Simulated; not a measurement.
# AlHgO2: one candidate of a structure search, part 4 of 4

Where does this trial cell of AlHgO2 go when cell and atoms are let free?

DFT PBE, scalar-relativistic, plane waves, PAW. Earlier steps stand in the parts before.

**7. Second relaxation, mesh chosen anew**

input.yaml

```yaml
crystal:
  lattice:
    - [3.521120998, 0.0, 0.0]
    - [0.0, 3.521120998, 0.0]
    - [0.0, 0.0, 6.3631824085]
  atoms:
    - { symbol: Al, position: [0.5, 0.5, 0.2571544351] }
    - { symbol: Hg, position: [0.0, 0.0, 0.7573190389] }
    - { symbol: O, position: [0.0, 0.5, 0.257110073] }
    - { symbol: O, position: [0.5, 0.0, 0.257110073] }
basis:
  ecutwfc: 420
kpoints:
  mp_grid: { grid: [14, 14, 8] }
hamiltonian:
  xc: pbe
scf:
  occupations: { method: gaussian, width: 0.1 }
output:
  forces: true
  stress: true
  eigenvalues: true
relax:
  adjacent_minimum: "off"
  f_tol: 0.01
  max_steps: 80
  cell: { stress_tol: 0.05 }
```

Command:

```console
dft run input.yaml --threads 1 --pin off --max-ram 2048MiB --backend cpu --events-out ev --progress --plain --runs-dir out
```

Standard output, shortened:

```text
Warning: RAYON_NUM_THREADS=1 ignored (pool sized by the plan → 1); use --threads N
[...]
Pseudopotentials: kind: paw
Pseudopotential: Al, paw, valence charge 3, recommended cutoff 420 eV (normal), Al.paw
Pseudopotential: Hg, paw, valence charge 20, recommended cutoff 420 eV (normal), Hg.paw
Pseudopotential: O, paw, valence charge 6, recommended cutoff 420 eV (normal), O.paw
Functional definition: PBE
[...]
Crystal: 4 atoms, lattice volume = 78.893 Å³
[...]
  F+E_penalty+E_count = -15485.92195144 eV   max|allowed force component| = 8.819e-4 eV/Å   (the final SCF, on the basis selected at the relaxed cell)
  cell:  # Å, volume = 78.8926 Å³
    - [3.521120998, 0.0, 0.0]
    - [0.0, 3.521120998, 0.0]
    - [0.0, 0.0, 6.3631824085]
  atoms:
    - { symbol: Al, position: [0.5000000000000001, 0.5000000000000001, 0.2571544351] }
    - { symbol: Hg, position: [0.0, 0.0, 0.7573190389] }
    - { symbol: O, position: [0.0, 0.5000000000000001, 0.257110073] }
    - { symbol: O, position: [0.5000000000000001, 0.0, 0.257110073] }
```

Run time: 60 s. Hardware: 1 thread of Arm Neoverse V2, shared host; peak memory 0.57 GiB.

Relaxation path:

```
step  E - E(step 1) (eV/cell)  largest force component (eV/Å)  pressure (GPa)  volume (Å³)
   1                   0.0000                          0.0009            0.01        78.89
   2                   0.0000                          0.0009            0.01        78.89
```

Step 1 is the start. Step 2 repeats the geometry before it on a plane-wave basis chosen anew for that cell, so its energy need not be comparable with the rows above.

|  | before | after | change |
| --- | --- | --- | --- |
| a (Å) | 3.521 | 3.521 | 0.0 % |
| b (Å) | 3.521 | 3.521 | 0.0 % |
| c (Å) | 6.363 | 6.363 | 0.0 % |
| volume (Å³/atom) | 19.72 | 19.72 | 0.0 % |
| shortest distance (Å) | 1.761 | 1.761 | 0.0 % |
| space group (0.01 Å) | P4/mmm | P4/mmm | same |

**8. The same system, input altered**

input.yaml: that of step 7 with these lines changed.

```diff
@@ -17,11 +17,7 @@
 scf:
-  occupations: { method: gaussian, width: 0.1 }
+  occupations: { method: gaussian, width: 1.0 }
+  max_iter: 50
 output:
   forces: true
+  eigenvalues: true
   stress: true
-  eigenvalues: true
-relax:
-  adjacent_minimum: "off"
-  f_tol: 0.01
-  max_steps: 80
-  cell: { stress_tol: 0.05 }
```

Command:

```console
dft run input.yaml --threads 1 --pin off --max-ram 2048MiB --backend cpu --events-out ev --progress --plain --runs-dir out
```

Standard output, shortened:

```text
Warning: RAYON_NUM_THREADS=1 ignored (pool sized by the plan → 1); use --threads N
band count auto-derived: 24 (N_el = 35.0; filled up to band 18; 22 by the electrons, moments and atoms)
[...]
[... 3 set-up lines as earlier in the session ...]
[...]
  atom   1  Al    -0.00000000     0.00000000    -0.00094907
  atom   2  Hg    -0.00000000     0.00000000     0.00016645
  atom   3  O     -0.00000000     0.00000000     0.00046688
  atom   4  O      0.00000000     0.00000000     0.00046688
[...]
--- Stress (GPa, compression-positive) ---
        1.265570       0.000000       0.000000
        0.000000       1.265570       0.000000
        0.000000       0.000000      -0.267893
  P = ⅓ Tr σ = 0.7544 GPa (7.544 kbar)
--- Band table (eV; the first three rows and the last of 180) ---
[... band rows left out ...]
[...]
```

It took 25 s on 1 thread of Arm Neoverse V2, shared host; peak memory 0.55 GiB.

**9. Can this result be trusted?**

The program finished normally. That alone doesn't make the input a sound one.

Look at the input: scf.occupations.width is 1.0. A smearing of this width stands for electrons at many thousands of kelvin; it empties bonding states and fills antibonding ones.

To undo it: set scf.occupations.width to 0.1.

```tsv
run	ending	energy change	pressure (GPa)	gap (eV)	force (eV/Å)	cycles	time
step 7	converged	0	0.0	0.00	0.00	-	60 s
altered	converged	-9.5 meV/atom (σ→0)	0.8	0.00	0.00	6	25 s
```

Changing the smearing moves the energy by -9.5 meV/atom (σ→0 values), and the pressure goes from 0.0 to 0.8 GPa.

**10. What came out**

This closing draws on all 4 parts. Changes of volume or cell count from the first structure of part 1.

| quantity | value |
| --- | --- |
| symmetry at the end (tolerance 0.05 Å) | space group P4/mmm (No. 123) |
| conventional cell | a = 3.521 Å, b = 3.521 Å, c = 6.363 Å, α = 90.00°, β = 90.00°, γ = 90.00° |
| volume | 19.72 Å³/atom |
| energy over the elements (uncorrected; H, N, O, F and Cl as molecules) | -1.26 eV/atom |
| gap on the mesh | none (metal) |

**Reading.** The symmetry goes from space group P4mm (No. 99) to space group P4/mmm (No. 123) (read at 0.05 Å; 0.001 Å gives P4mm (No. 99)), and the volume per atom grows by 96.9 % from the first guess. A negative formation energy is needed for stability but isn't enough; other structures and compounds were not set against it here. No finished test with a distortion of lower symmetry is shown, so the end may be a saddle point. Spin-orbit coupling is left out for Hg. Spin polarisation is off in the runs that give these values; a magnetic solution could lie lower. Layers here are held mostly by dispersion, which this level lacks, so their spacing and the stiffness across them are unreliable there.
